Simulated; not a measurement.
# Li3Ag (I4/mmm): scan of the energy under strain

What does a strain cost in Li3Ag (I4/mmm)? The task is a scan of the energy under strain, for Li3Ag (I4/mmm).

All numbers are computed with an electronic-structure code, driven from Python. Level of theory: DFT PBEsol, plane waves, PAW.

### Step 1. Starting point

Symmetry: I4/mmm, No. 139, tetragonal system. The conventional cell has a = 4.218 Å, b = 4.218 Å, c = 7.337 Å, α = 90.00°, β = 90.00°, γ = 90.00°. Li (site symmetry -4m2) is surrounded by 8 Li at 2.80 to 2.98 Å and 4 Ag at 2.80 Å. Li (site symmetry 4/mmm) has 8 Li at 2.80 Å and 4 Ag at 2.98 Å in its first shell of neighbours. Ag (site symmetry 4/mmm) has 12 Li at 2.80 to 2.98 Å in its first shell of neighbours.

The script holds or builds the structure itself.

### Step 2. The script

File strain_li3ag.py:

```python
"""A shear strain scan of Li3Ag."""

import dft as az
import matplotlib.pyplot as plt
import numpy as np

config = {
    "functional": "pbesol",
    "width_ev": 0.15,
    "kmesh": (12, 12, 12),
}

VECTORS = np.array([
    [-2.109125, 2.109125, 3.668584],
    [2.109125, -2.109125, 3.668584],
    [2.109125, 2.109125, -3.668584],
])
SITES = [
    ("Li", (0.25, 0.75, 0.5)),
    ("Li", (0.75, 0.25, 0.5)),
    ("Li", (0.5, 0.5, 0.0)),
    ("Ag", (0.0, 0.0, 0.0)),
]


def crystal_on(cell):
    crystal = az.Crystal(lattice=az.Lattice.of(cell))
    for symbol, position in SITES:
        crystal = crystal.atom(symbol, position)
    return crystal

# clamped ions: the fractional positions stay as typed
values = np.linspace(-0.02, 0.02, 7)
energies = []
for d in values:
    strain = np.array([[0, d / 2, 0], [d / 2, 0, 0], [0, 0, 0]])
    cell = VECTORS @ (np.eye(3) + strain)
    base = (
        crystal_on(cell).calculation()
        .pseudopotentials("paw")
        .functional(config["functional"])
        .occupations(az.OccupationsMethod.COLD, width=config["width_ev"])
        .basis(31 * az.Ry)
        .kpoints(*config["kmesh"])
    )
    summary = base.run().report
    energies.append(summary["free_energy_ev"] / len(SITES))
    print(f"d = {d:+.4f}  F = {energies[-1]:.5f} eV/atom")
energies = np.array(energies)

for value, e in zip(values, energies):
    print(f"strain {value:7.3f}   E - Emin = {1000 * (e - energies.min()):9.3f} meV/atom")
plt.figure(figsize=(4.5, 3))
plt.plot(values, 1000 * (energies - energies.min()), "o-")
plt.xlabel("strain")
plt.ylabel("meV/atom")
plt.tight_layout()
plt.savefig("strain.png", dpi=100)
curvature = 2 * np.polyfit(values, energies, 3)[1]
volume = abs(np.linalg.det(VECTORS)) / len(SITES)
print(f"d2E/dd2 over the volume: {curvature / volume * 160.21766:.1f} GPa")
```

### Step 3. The calls as engine input

The engine receives this input (first run):

```yaml
crystal:
  lattice:
    - [-2.13021625, 2.13021625, 3.668584]
    - [2.13021625, -2.13021625, 3.668584]
    - [2.08803375, 2.08803375, -3.668584]
  atoms:
    - { symbol: Li, position: [0.25, 0.75, 0.5] }
    - { symbol: Li, position: [0.75, 0.25, 0.5] }
    - { symbol: Li, position: [0.5, 0.5, 0.0] }
    - { symbol: Ag, position: [0.0, 0.0, 0.0] }
basis:
  ecutwfc: 421.77648681281397
kpoints:
  mp_grid:
    grid: [12, 12, 12]
hamiltonian:
  xc: pbesol
  pseudopotentials:
    kind: paw
scf:
  occupations:
    method: cold
    width: 0.15
```

### Step 4. Launch

The run is started by

```bash
> python strain_li3ag.py
```

Output:

```text
d = -0.0200  F = -2032.93910 eV/atom
d = -0.0133  F = -2032.93918 eV/atom
d = -0.0067  F = -2032.93923 eV/atom
d = +0.0000  F = -2032.93924 eV/atom
d = +0.0067  F = -2032.93923 eV/atom
d = +0.0133  F = -2032.93918 eV/atom
d = +0.0200  F = -2032.93910 eV/atom
strain  -0.020   E - Emin =     0.144 meV/atom
strain  -0.013   E - Emin =     0.063 meV/atom
strain  -0.007   E - Emin =     0.016 meV/atom
strain   0.000   E - Emin =     0.000 meV/atom
strain   0.007   E - Emin =     0.016 meV/atom
strain   0.013   E - Emin =     0.063 meV/atom
strain   0.020   E - Emin =     0.144 meV/atom
d2E/dd2 over the volume: 7.1 GPa
```

Run time: 37 s. Hardware: 1 thread of Intel Xeon 6975P-C (Granite Rapids), shared host; peak memory 0.64 GiB.

### Step 5. What changed from run to run

The engine's inputs for some of the other runs:

Run 3, against run 1:

```diff
@@ -3,3 +3,3 @@
-    - [-2.13021625, 2.13021625, 3.668584]
-    - [2.13021625, -2.13021625, 3.668584]
-    - [2.08803375, 2.08803375, -3.668584]
+    - [-2.116155416666667, 2.116155416666667, 3.668584]
+    - [2.116155416666667, -2.116155416666667, 3.668584]
+    - [2.1020945833333333, 2.1020945833333333, -3.668584]
```

Run 4, against run 1:

```diff
@@ -3,3 +3,3 @@
-    - [-2.13021625, 2.13021625, 3.668584]
-    - [2.13021625, -2.13021625, 3.668584]
-    - [2.08803375, 2.08803375, -3.668584]
+    - [-2.109125, 2.109125, 3.668584]
+    - [2.109125, -2.109125, 3.668584]
+    - [2.109125, 2.109125, -3.668584]
```

Run 6, against run 1:

```diff
@@ -3,3 +3,3 @@
-    - [-2.13021625, 2.13021625, 3.668584]
-    - [2.13021625, -2.13021625, 3.668584]
-    - [2.08803375, 2.08803375, -3.668584]
+    - [-2.095064166666667, 2.095064166666667, 3.668584]
+    - [2.095064166666667, -2.095064166666667, 3.668584]
+    - [2.1231858333333333, 2.1231858333333333, -3.668584]
```

### Step 6. The runs side by side

The 7 runs, in the order started:

```
run  strain  energy from run 4 (meV/atom)  SCF cycles  CPU time (s)
  1  -0.020                          0.14           6           5.4
  2  -0.013                          0.06           6           5.4
  3  -0.007                          0.02           6           5.3
  4   0.000                          0.00           6           3.1
  5   0.007                          0.02           6           5.3
  6   0.013                          0.06           6           5.3
  7   0.020                          0.14           6           5.4
```

Energies are free energies F = E - TS of the smeared occupations. 

### Step 7. Summary of results

| quantity | value |
| --- | --- |
| curvature under the strain | 7.1 GPa |
| runs compared | 7 |
| range of energy | 0.14 meV/atom |
| lowest point, strain | 0.000 |

**Reading.** Against the unstrained cell the energy per atom changes by +0.14 meV at one end of the scan and +0.14 meV at the other, and its second derivative over the volume is 7.1 GPa. The curvature belongs to this strain pattern and to the cell's stress; it equals a single elastic constant only for simple patterns. In a metal a curvature from energy changes of a few meV or less hangs on mesh and smearing, in size and even in sign. This cell is a computed structure, which may not be the phase found in nature. The ions keep their fractional positions (clamped ions).
